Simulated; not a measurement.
# Ru: substituted relatives

What happens to the structure of Ru under Ru → Si; Ru → Rh? Each swap replaces an element on all its sites; cell and atoms are relaxed again.

Method: DFT PBEsol, scalar-relativistic, plane waves, PAW.

1 further run of the same task is left out (set aside as unsound or not needed).

### Step 1. The structure to begin with

The structure is hexagonal, space group P6_3/mmc (No. 194). The conventional cell has a = 2.689 Å, b = 2.689 Å, c = 4.252 Å, α = 90.00°, β = 90.00°, γ = 120.00°. Ru (site symmetry -6m2) is surrounded by 12 Ru at 2.63 to 2.69 Å.

Structure file:

```cif
data_structure
_symmetry_space_group_name_H-M 'P 1'
_symmetry_Int_Tables_number 1
_cell_length_a 2.6895
_cell_length_b 2.6895
_cell_length_c 4.2519
_cell_angle_alpha 90.000
_cell_angle_beta 90.000
_cell_angle_gamma 120.000
_cell_volume 26.64
loop_
_atom_site_label
_atom_site_type_symbol
_atom_site_fract_x
_atom_site_fract_y
_atom_site_fract_z
_atom_site_occupancy
Ru1 Ru 0.33333 0.66667 0.25000 1
Ru2 Ru 0.66667 0.33333 0.75000 1
```

It goes back to an entry of the Materials Project.

This cell was relaxed beforehand with the same method: volume 13.32 Å³/atom, gap on the mesh none (metal).

### Step 2. The substitution Ru → Si

Si starts from the relaxed positions of Ru, with all lengths scaled by 0.833, a guess from tabulated radii.

### Step 3. Quick check of gap, pressure and forces (Si)

input.yaml

```yaml
crystal:
  lattice:
    - [2.2392508692, 0.0, 0.0]
    - [-1.1196254346, 1.9392481381, 0.0]
    - [0.0, 0.0, 3.5401501095]
  atoms:
    - { symbol: Si, position: [0.3333333333, 0.6666666667, 0.25] }
    - { symbol: Si, position: [0.6666666667, 0.3333333333, 0.75] }
basis:
  ecutwfc: 420
kpoints:
  mp_grid: { grid: [12, 12, 6] }
hamiltonian:
  xc: pbesol
scf:
  occupations: { method: gaussian, width: 0.1 }
output:
  forces: true
  stress: true
  eigenvalues: true
```

Launch:

```bash
$ dft run input.yaml --threads 1 --pin off --max-ram 2560MiB --backend cpu --events-out ev --progress --plain --runs-dir out
```

The log of the run (excerpt; [...] marks lines left out):

```text
Warning: RAYON_NUM_THREADS=1 ignored (pool sized by the plan → 1); use --threads N
[...]
Pseudopotentials: kind: paw
Pseudopotential: Si, paw, valence charge 4, recommended cutoff 420 eV (normal), Si.paw
Functional definition: PBEsol
[...]
Crystal: 2 atoms, lattice volume = 15.373 Å³
Basis set: ecut = 420 eV, 299 PW (Γ), exchange–correlation on 30×30×48 points (8 copies of the dense FFT grid, shifted against one another)
Bands: 8, of which v1, the nominal top of the filled ones, is band 4 counted from 1 (3 counted from 0)
Symmetry: 24 space group operations
Space group: P63/mmc (ITA 194), of the structure as read, at distance tolerance 2.5e-5 Å
k-points: 76 of 864
[...]
SCF converged after 6 iterations
Free energy (F): -1237.172774 eV
[...]
E sigma→0 (E₀):  -1237.171145 eV
Entropy (-TS):   -0.003258 eV (-1.629 meV/atom)
Fermi energy:    21.555935 eV
[...]
--- Forces (eV/Å), atoms counted from 1 ---
  atom   1  Si     0.00000000     0.00000000     0.00000000
  atom   2  Si     0.00000000    -0.00000000     0.00000000
[...]
--- Stress (GPa, compression-positive) ---
      204.047146       0.000000       0.000000
        0.000000     204.047146       0.000000
        0.000000       0.000000     245.781510
  P = ⅓ Tr σ = 217.9586 GPa (2179.586 kbar)
--- Band table (eV; the first three rows and the last of 76) ---
  k-point 0: bands = ["0.2737", "10.4143", "12.3304", "33.9344", "33.9344", "34.6351", "34.6352", "36.3862"]
[...]
```

It took 0.85 s on 1 thread of Intel Xeon Platinum 8488C (Sapphire Rapids), shared host; peak memory 0.32 GiB.

The probe gives pressure 218.0 GPa, largest force 0.00 eV/Å, gap on this mesh none (metal). With stress or forces this large, a rough relaxation on a coarse mesh goes ahead of the careful one.

### Step 4. Coarse relaxation (Si)

Changes to input.yaml since step 3:

```diff
@@ -20 +20,6 @@
   eigenvalues: true
+relax:
+  adjacent_minimum: "off"
+  f_tol: 0.05
+  max_steps: 60
+  cell: { stress_tol: 0.5 }
```

Launch:

```bash
$ dft run input.yaml --threads 1 --pin off --max-ram 2560MiB --backend cpu --events-out ev --progress --plain --runs-dir out
```

The log of the run:

```text
Warning: RAYON_NUM_THREADS=1 ignored (pool sized by the plan → 1); use --threads N
Engine: dft, x86_64-unknown-linux-gnu
Pseudopotentials: kind: paw
Pseudopotential: Si, paw, valence charge 4, recommended cutoff 420 eV (normal), Si.paw
Functional definition: PBEsol
  exchange = pbesol_x
  correlation = pbesol_c
Crystal: 2 atoms, lattice volume = 15.373 Å³
Basis set: ecut = 420 eV, 299 PW (Γ), exchange–correlation on 30×30×48 points (8 copies of the dense FFT grid, shifted against one another)
Bands: 8, of which v1, the nominal top of the filled ones, is band 4 counted from 1 (3 counted from 0)
Symmetry: 24 space group operations
Space group: P63/mmc (ITA 194), of the structure as read, at distance tolerance 2.5e-5 Å
k-points: 76 of 864
Non-local potential: Si, projectors of the file, l = 0: 2, l = 1: 2, l = 2: 2
PAW form: soft (Blöchl's): semilocal exchange-correlation on the pseudo side does not see the compensation charge
PAW frozen core: Si, regenerated for the run's functional, and the local potential with it (the file was generated under x = pbe(κ = 0.804, μ = 0.2195149727645171), c = pbe(β = 0.06672455060314922))
PAW one-centre angular grid: Si, 110 points (default); XC on 64 Gauss nodes
Initial density: superposition of atomic densities (neutral atoms: chi_scale 0, normalization atom), corrected by the library's trained network
Initial wavefunctions: pseudopotential atomic-orbital guess
Functional: x = pbesol(κ = 0.804, μ = 0.12345679012345678), c = pbesol(β = 0.046)
SCF iter   1: F=—  HF=-1237.185223 eV  |F-HF|=—  |Δ(HF+E_count)|=         —  Δρ=1.65e-2  dr2=3.13e-2  ethr=1.77e-3  ⟨swp⟩=6.2  Hψ=5186  notcnv=0
preconditioner: auto → none  [metal: Δε(μ)=0.049 eV  Ē_g=15.245 eV  σ=0.100 eV  W_gap=0.27  n_scr=2 (ndim 8)  ℏωp=26.8 eV  f_vac=0.000  D(μ)=0.65/eV (n_scr^D=2)  sad-step TF]
SCF iter   2: F=—  HF=-1237.177608 eV  |F-HF|=—  |Δ(HF+E_count)|=   7.61e-3  Δρ=9.96e-3  dr2=1.15e-2  ethr=3.91e-4  ⟨swp⟩=1.1  Hψ=1226  notcnv=0  defer=3
SCF iter   3: F=—  HF=-1237.172727 eV  |F-HF|=—  |Δ(HF+E_count)|=   4.88e-3  Δρ=2.28e-4  dr2=3.51e-6  ethr=1.44e-4  ⟨swp⟩=2.1  Hψ=872  notcnv=0  defer=3
SCF iter   4: F=—  HF=-1237.172774 eV  |F-HF|=—  |Δ(HF+E_count)|=   4.71e-5  Δρ=2.54e-5  dr2=5.30e-8  ethr=4.39e-8  ⟨swp⟩=2.0  Hψ=882  notcnv=0  defer=3
iter 5 did not close the SCF: its close was put off for the readings that it lacked (scf_convergence_deferred on its scf_iter line)
SCF iter   5: F=-1237.172774 eV  HF=-1237.172774 eV  |F-HF|=1.38e-10  |Δ(HF+E_count)|=   6.14e-8  Δρ=1.78e-6  dr2=1.35e-10  ethr=6.63e-10  ⟨swp⟩=2.0  Hψ=878  notcnv=0  defer=3
SCF iter   6: F=-1237.172774 eV  HF=-1237.172774 eV  |F-HF|=2.27e-13  |Δ(HF+E_count)|=  3.19e-10  Δρ=1.60e-7  dr2=1.89e-12  ethr=1.69e-12  ⟨swp⟩=3.4  Hψ=2618  notcnv=0
SCF 1 converged in 6 iterations: F = -1237.172774 eV  dr2 = 1.89e-12
relax step   1: F+E_penalty+E_count = -1237.17277423 eV  Δ(F+E_penalty+E_count) = +0.000e0 eV  max|allowed force component| = 8.095e-17 eV/Å  Δτ_max = 0.0000 Å  P = +217.959 GPa  Ω = 15.373 Å³  (6 SCF iters, dr2 threshold 1.00e-7 eV, accepted)
Crystal: 2 atoms, lattice volume = 17.380 Å³
Basis set: ecut = 420 eV, 313 PW (Γ), exchange–correlation on 30×30×48 points (8 copies of the dense FFT grid, shifted against one another)
Initial density: handed on by an earlier stage of this run
Initial wavefunctions: those handed on with the density
iter 1 solved again at ethr=1.96e-4 eV; its pass at ethr=3.10e-3 eV (dr2=1.57e-2 eV) is discarded
SCF iter   1: F=—  HF=-1239.362811 eV  |F-HF|=—  |Δ(HF+E_count)|=         —  Δρ=1.10e-2  dr2=1.57e-2  ethr=1.96e-4  ⟨swp⟩=1.0  Hψ=5607  notcnv=0
preconditioner: auto → none  [metal: Δε(μ)=0.036 eV  Ē_g=14.112 eV  σ=0.100 eV  W_gap=0.20  n_scr=2 (ndim 8)  ℏωp=25.2 eV  f_vac=0.000  D(μ)=1.04/eV (n_scr^D=8)]
SCF iter   2: F=—  HF=-1239.353008 eV  |F-HF|=—  |Δ(HF+E_count)|=   9.80e-3  Δρ=4.56e-3  dr2=2.64e-3  ethr=1.96e-4  ⟨swp⟩=1.4  Hψ=651  notcnv=0
SCF iter   3: F=—  HF=-1239.350838 eV  |F-HF|=—  |Δ(HF+E_count)|=   2.17e-3  Δρ=1.61e-4  dr2=1.97e-6  ethr=3.30e-5  ⟨swp⟩=2.3  Hψ=912  notcnv=0
SCF iter   4: F=—  HF=-1239.350862 eV  |F-HF|=—  |Δ(HF+E_count)|=   2.41e-5  Δρ=2.87e-5  dr2=4.65e-8  ethr=2.50e-9  ⟨swp⟩=7.1  Hψ=3623  notcnv=0
SCF iter   5: F=-1239.350862 eV  HF=-1239.350862 eV  |F-HF|=2.98e-10  |Δ(HF+E_count)|=   2.02e-7  Δρ=2.77e-6  dr2=7.86e-10  ethr=5.81e-10  ⟨swp⟩=2.0  Hψ=2107  notcnv=0
SCF 2 converged in 5 iterations: F = -1239.350862 eV  dr2 = 7.86e-10
relax step   2: F+E_penalty+E_count = -1239.35086191 eV  Δ(F+E_penalty+E_count) = -2.178e0 eV  max|allowed force component| = 1.804e-16 eV/Å  Δτ_max = 0.0000 Å  P = +133.556 GPa  Ω = 17.380 Å³  energy of the carried Pulay correction = -1.421e-3 eV  (5 SCF iters, dr2 threshold 2.00e-7 eV, accepted)
Crystal: 2 atoms, lattice volume = 19.583 Å³
Basis set: ecut = 420 eV, 379 PW (Γ), exchange–correlation on 30×30×48 points (8 copies of the dense FFT grid, shifted against one another)
iter 1 solved again at ethr=1.07e-4 eV; its pass at ethr=3.10e-3 eV (dr2=8.59e-3 eV) is discarded
SCF iter   1: F=—  HF=-1240.787025 eV  |F-HF|=—  |Δ(HF+E_count)|=         —  Δρ=7.46e-3  dr2=8.58e-3  ethr=1.07e-4  ⟨swp⟩=1.0  Hψ=5523  notcnv=0
preconditioner: auto → none  [metal: Δε(μ)=0.034 eV  Ē_g=13.081 eV  σ=0.100 eV  W_gap=0.19  n_scr=2 (ndim 8)  ℏωp=23.7 eV  f_vac=0.000  D(μ)=0.88/eV (n_scr^D=2)]
SCF iter   2: F=—  HF=-1240.781161 eV  |F-HF|=—  |Δ(HF+E_count)|=   5.86e-3  Δρ=3.18e-3  dr2=1.54e-3  ethr=1.07e-4  ⟨swp⟩=1.3  Hψ=649  notcnv=0
SCF iter   3: F=—  HF=-1240.779778 eV  |F-HF|=—  |Δ(HF+E_count)|=   1.38e-3  Δρ=1.08e-4  dr2=8.56e-7  ethr=1.93e-5  ⟨swp⟩=2.2  Hψ=884  notcnv=0
SCF iter   4: F=—  HF=-1240.779729 eV  |F-HF|=—  |Δ(HF+E_count)|=   4.90e-5  Δρ=1.68e-5  dr2=1.66e-8  ethr=2.50e-9  ⟨swp⟩=6.6  Hψ=3569  notcnv=0
SCF iter   5: F=-1240.779729 eV  HF=-1240.779729 eV  |F-HF|=8.28e-11  |Δ(HF+E_count)|=   4.23e-8  Δρ=1.29e-6  dr2=2.02e-10  ethr=2.07e-10  ⟨swp⟩=1.0  Hψ=1819  notcnv=0
SCF 3 converged in 5 iterations: F = -1240.779729 eV  dr2 = 2.02e-10
relax step   3: F+E_penalty+E_count = -1240.77972918 eV  Δ(F+E_penalty+E_count) = -1.429e0 eV  max|allowed force component| = 1.480e-16 eV/Å  Δτ_max = 0.0000 Å  P = +76.769 GPa  Ω = 19.583 Å³  energy of the carried Pulay correction = -2.794e-3 eV  (5 SCF iters, dr2 threshold 2.00e-7 eV, accepted)
[... from here on, the SCF cycles and remarks between the steps are left out ...]
relax step   4: F+E_penalty+E_count = -1241.62738122 eV  Δ(F+E_penalty+E_count) = -8.477e-1 eV  max|allowed force component| = 5.551e-16 eV/Å  Δτ_max = 0.0000 Å  P = +39.497 GPa  Ω = 21.959 Å³  energy of the carried Pulay correction = -4.098e-3 eV  (5 SCF iters, dr2 threshold 2.00e-7 eV, accepted)
relax step   5: F+E_penalty+E_count = -1242.05922274 eV  Δ(F+E_penalty+E_count) = -4.318e-1 eV  max|allowed force component| = 9.252e-17 eV/Å  Δτ_max = 0.0000 Å  P = +14.853 GPa  Ω = 24.613 Å³  energy of the carried Pulay correction = -5.375e-3 eV  (6 SCF iters, dr2 threshold 2.00e-7 eV, accepted)
relax step   6: F+E_penalty+E_count = -1242.18443845 eV  Δ(F+E_penalty+E_count) = -1.252e-1 eV  max|allowed force component| = 5.551e-17 eV/Å  Δτ_max = 0.0000 Å  P = +0.668 GPa  Ω = 27.485 Å³  energy of the carried Pulay correction = -6.567e-3 eV  (6 SCF iters, dr2 threshold 2.00e-7 eV, accepted)
relax step   7: F+E_penalty+E_count = -1242.18528244 eV  Δ(F+E_penalty+E_count) = -8.440e-4 eV  max|allowed force component| = 1.203e-16 eV/Å  Δτ_max = 0.0000 Å  P = +0.135 GPa  Ω = 27.634 Å³  energy of the carried Pulay correction = -6.630e-3 eV  (6 SCF iters, dr2 threshold 2.00e-7 eV, accepted)
relax step   8: F+E_penalty+E_count = -1242.18581295 eV  Δ(F+E_penalty+E_count) = -5.305e-4 eV  max|allowed force component| = 1.850e-16 eV/Å  Δτ_max = 0.0000 Å  P = -0.188 GPa  Ω = 27.711 Å³  energy of the carried Pulay correction = -6.669e-3 eV  (6 SCF iters, dr2 threshold 2.00e-7 eV, accepted)
relax step   9: F+E_penalty+E_count = -1242.18860480 eV  Δ(F+E_penalty+E_count) = -2.792e-3 eV  max|allowed force component| = 1.388e-16 eV/Å  Δτ_max = 0.0000 Å  P = -0.490 GPa  Ω = 27.733 Å³  energy of the carried Pulay correction = -6.700e-3 eV  (6 SCF iters, accepted)
relax step  10: F+E_penalty+E_count = -1242.16199019 eV  Δ(F+E_penalty+E_count) = +2.661e-2 eV  max|allowed force component| = 2.035e-16 eV/Å  Δτ_max = 0.0000 Å  P = -0.380 GPa  Ω = 27.803 Å³  energy of the carried Pulay correction = -6.804e-3 eV  (6 SCF iters, dr2 threshold 2.00e-7 eV, rejected (line search))
relax step  11: F+E_penalty+E_count = -1242.19074140 eV  Δ(F+E_penalty+E_count) = -2.137e-3 eV  max|allowed force component| = 0.000e0 eV/Å  Δτ_max = 0.0000 Å  P = -0.359 GPa  Ω = 27.679 Å³  energy of the carried Pulay correction = -6.699e-3 eV  (6 SCF iters, accepted)
relax step  12: F+E_penalty+E_count = -1242.19099818 eV  Δ(F+E_penalty+E_count) = -2.568e-4 eV  max|allowed force component| = 4.441e-16 eV/Å  Δτ_max = 0.0000 Å  P = -0.118 GPa  Ω = 27.621 Å³  energy of the carried Pulay correction = -6.670e-3 eV  (6 SCF iters, dr2 threshold 2.00e-7 eV, accepted)
relax step  13: F+E_penalty+E_count = -1242.24568076 eV  Δ(F+E_penalty+E_count) = -5.468e-2 eV  max|allowed force component| = 4.903e-16 eV/Å  Δτ_max = 0.0000 Å  P = +0.912 GPa  Ω = 27.621 Å³  stress off target by 1.54e0 GPa  SCF on the basis re-selected at this cell (its energy is not comparable with the rows above)  (6 SCF iters)
relax step  14: F+E_penalty+E_count = -1242.24641402 eV  Δ(F+E_penalty+E_count) = -7.333e-4 eV  max|allowed force component| = 2.128e-16 eV/Å  Δτ_max = 0.0000 Å  P = +0.154 GPa  Ω = 27.819 Å³  energy of the carried Pulay correction = -5.013e-5 eV  (6 SCF iters, dr2 threshold 2.00e-7 eV, accepted)
Basis set: ecut = 420 eV, 549 PW (Γ), exchange–correlation on 36×36×64 points (8 copies of the dense FFT grid, shifted against one another)
iter 1 solved again at ethr=1.06e-9 eV; its pass at ethr=3.10e-3 eV (dr2=8.45e-8 eV) is discarded
SCF iter   1: F=—  HF=-1242.246475 eV  |F-HF|=—  |Δ(HF+E_count)|=         —  Δρ=5.60e-6  dr2=7.02e-10  ethr=1.06e-9  ⟨swp⟩=3.6  Hψ=6836  notcnv=0
preconditioner: auto → none  [metal: Δε(μ)=0.092 eV  Ē_g=10.294 eV  σ=0.100 eV  W_gap=0.47  n_scr=2 (ndim 8)  ℏωp=19.9 eV  f_vac=0.000  D(μ)=0.29/eV (n_scr^D=0)]
iter 2 did not close the SCF: its close was put off for the readings that it lacked (scf_convergence_deferred on its scf_iter line)
SCF iter   2: F=-1242.246468 eV  HF=-1242.246468 eV  |F-HF|=8.01e-10  |Δ(HF+E_count)|=   6.65e-6  Δρ=2.86e-6  dr2=1.81e-10  ethr=8.78e-12  ⟨swp⟩=2.0  Hψ=913  notcnv=0
iter 3 did not close the SCF: its close was put off for the readings that it lacked (scf_convergence_deferred on its scf_iter line)
SCF iter   3: F=-1242.246468 eV  HF=-1242.246468 eV  |F-HF|=1.30e-11  |Δ(HF+E_count)|=  7.95e-10  Δρ=3.85e-7  dr2=5.55e-12  ethr=2.27e-12  ⟨swp⟩=1.8  Hψ=813  notcnv=0
iter 4 did not close the SCF: its close was put off for the readings that it lacked (scf_convergence_deferred on its scf_iter line)
SCF iter   4: F=-1242.246468 eV  HF=-1242.246468 eV  |F-HF|=1.59e-12  |Δ(HF+E_count)|=  1.21e-11  Δρ=8.70e-8  dr2=6.74e-13  ethr=1.00e-12  ⟨swp⟩=1.0  Hψ=608  notcnv=0
iter 5 did not close the SCF: its close was put off for the readings that it lacked (scf_convergence_deferred on its scf_iter line)
SCF iter   5: F=-1242.246468 eV  HF=-1242.246468 eV  |F-HF|=4.55e-13  |Δ(HF+E_count)|=  4.55e-13  Δρ=3.35e-8  dr2=7.80e-14  ethr=1.00e-12  ⟨swp⟩=1.0  Hψ=608  notcnv=0
SCF iter   6: F=-1242.246468 eV  HF=-1242.246468 eV  |F-HF|=6.82e-13  |Δ(HF+E_count)|=  2.27e-13  Δρ=1.65e-9  dr2=2.12e-16  ethr=1.00e-12  ⟨swp⟩=1.0  Hψ=1520  notcnv=0
SCF 15 converged in 6 iterations: F = -1242.246468 eV  dr2 = 2.12e-16
relax step  15: F+E_penalty+E_count = -1242.24646786 eV  Δ(F+E_penalty+E_count) = -5.383e-5 eV  max|allowed force component| = 9.252e-17 eV/Å  Δτ_max = 0.0000 Å  P = +0.156 GPa  Ω = 27.819 Å³  stress off target by 1.87e-1 GPa  SCF on the basis re-selected at this cell (its energy is not comparable with the rows above)  (6 SCF iters)
basis re-selected at this cell: Δ(F+E_penalty+E_count) = -5.383e-5 eV, ΔP = +0.002 GPa vs the last step (what re-selecting the basis moved, of the pressure what is left beyond the Pulay correction that the steps carried, after the strain that the cell walked since its last selection, with what the two solves' SCF thresholds leave and, on support functions, any second-order correction that the steps lacked; it is no measure of the basis error at this ecutwfc). The dense FFT grid was sized anew with the basis: this SCF ran on 18×18×32 points, the steps before it on 18×18×30, so part of this shift can come from that change (see relax.cell in the input reference). This SCF's stress stands 1.87e-1 GPa from its target on what of the cell is left free (relax.cell.stress_tol is 5.00e-1 GPa) and its largest allowed force component is 9.25e-17 eV/Å (relax.f_tol is 5.00e-2 eV/Å): within both
SCF converged after 6 iterations
Free energy (F): -1242.246468 eV
Harris-Foulkes:  -1242.246468 eV  (|F-HF|=6.82e-13)
Internal energy: -1242.245015 eV  (E = F + TS)
E sigma→0 (E₀):  -1242.245741 eV
Entropy (-TS):   -0.001453 eV (-0.727 meV/atom)
Fermi energy:    11.199279 eV
--- Per-component energies (eV) ---
  E_band       = 42.912884
  E_kinetic    = 83.697208
  E_local      = 7.875042  (includes V_loc(G=0)·N_el)
  E_nonlocal   = 50.736008
  E_hartree    = 0.730241
  E_xc         = -112.004742
  E_vxc        = -97.020603  (∫ρ·V_xc dr)
  E_paw        = -996.685847  (= ΣΔE_a)
  E_vpaw       = -3.835266  (= ΣTr[D̂ρ^β])
  E_aug_tail   = 0.000014  (compensation charges beyond the density's cutoff)
  E_ewald      = -276.656059
  E_core_change = 0.063121  (= ΣΔE_core)
  E_smearing   = -0.001453  (= −TS)
  E_closure    = -0.000000  (closes the sum)
  Σ components = -1242.246468   (vs F -1242.246468, Δ=0.00e0)
--- Forces (eV/Å), atoms counted from 1 ---
  atom   1  Si    -0.00000000    -0.00000000     0.00000000
  atom   2  Si     0.00000000     0.00000000     0.00000000
  max |Σ_I F_I| component: 3.70e-17 eV/Å
--- Stress (GPa, compression-positive) ---
        0.187449      -0.000000       0.000000
        0.000000       0.187449       0.000000
        0.000000       0.000000       0.093712
  P = ⅓ Tr σ = 0.1562 GPa (1.562 kbar)
--- Band table (eV; the first three rows and the last of 76) ---
  k-point 0: bands = ["-3.6038", "3.0767", "3.8729", "20.1455", "20.1455", "21.4339", "21.4339", "22.1968"]
  k-point 1: bands = ["-3.4043", "1.3065", "6.0012", "18.9067", "20.3060", "20.3060", "21.5876", "21.5876"]
  k-point 2: bands = ["-2.8072", "-0.4400", "8.8171", "15.3617", "20.7812", "20.7812", "21.9396", "21.9396"]
  k-point 75: bands = ["6.4656", "6.4656", "6.9904", "6.9904", "7.4821", "7.4821", "18.5042", "18.5042"]
--- Relaxed structure (13 steps of the walk, 12 accepted, 2 SCFs on fresh bases) ---
  F+E_penalty+E_count = -1242.24646786 eV   max|allowed force component| = 9.252e-17 eV/Å   (the final SCF, on the basis selected at the relaxed cell)
  cell:  # Å, volume = 27.8192 Å³
    - [2.6730227739041696, 0.0, 0.0]
    - [-1.3365113869520848, 2.3149056270953587, 0.0]
    - [0.0, 0.0, 4.49581692017113]
  atoms:
    - { symbol: Si, position: [0.33333333333333326, 0.6666666666666665, 0.25] }
    - { symbol: Si, position: [0.6666666666666666, 0.33333333333333326, 0.7499999999999999] }
```

Run time: 10 s. Hardware: 1 thread of Intel Xeon Platinum 8488C (Sapphire Rapids), shared host; peak memory 0.36 GiB.

The steps of the relaxation:

| step | energy from step 1 (eV/cell) | largest force component (eV/Å) | pressure (GPa) | volume (Å³) |
| --- | --- | --- | --- | --- |
| 1 | 0.0000 | 0.0000 | 217.96 | 15.37 |
| 2 | -2.1781 | 0.0000 | 133.56 | 17.38 |
| 3 | -3.6070 | 0.0000 | 76.77 | 19.58 |
| 4 | -4.4546 | 0.0000 | 39.50 | 21.96 |
| 5 | -4.8864 | 0.0000 | 14.85 | 24.61 |
| 6 | -5.0117 | 0.0000 | 0.67 | 27.48 |
| 7 | -5.0125 | 0.0000 | 0.13 | 27.63 |
| 8 | -5.0130 | 0.0000 | -0.19 | 27.71 |
| 9 | -5.0158 | 0.0000 | -0.49 | 27.73 |
| 10 | -4.9892 | 0.0000 | -0.38 | 27.80 |
| 11 | -5.0180 | 0.0000 | -0.36 | 27.68 |
| 12 | -5.0182 | 0.0000 | -0.12 | 27.62 |
| 13 | -5.0729 | 0.0000 | 0.91 | 27.62 |
| 14 | -5.0736 | 0.0000 | 0.15 | 27.82 |
| 15 | -5.0737 | 0.0000 | 0.16 | 27.82 |

Step 1 is the start. Steps 13, 15 each repeat the geometry before them on a plane-wave basis chosen anew, so the energy can jump there without any move. Step 10 was tried and not accepted.

|  | before | after | change |
| --- | --- | --- | --- |
| a (Å) | 2.239 | 2.673 | +19.4 % |
| b (Å) | 2.239 | 2.673 | +19.4 % |
| c (Å) | 3.540 | 4.496 | +27.0 % |
| volume (Å³/atom) | 7.69 | 13.91 | +81.0 % |
| shortest distance (Å) | 2.192 | 2.673 | +21.9 % |
| space group (0.01 Å) | P6_3/mmc | P6_3/mmc | same |

The run keeps the 24 symmetry operations of the start, so it could not have lowered the symmetry.

(Continued in part 2 of 3.)
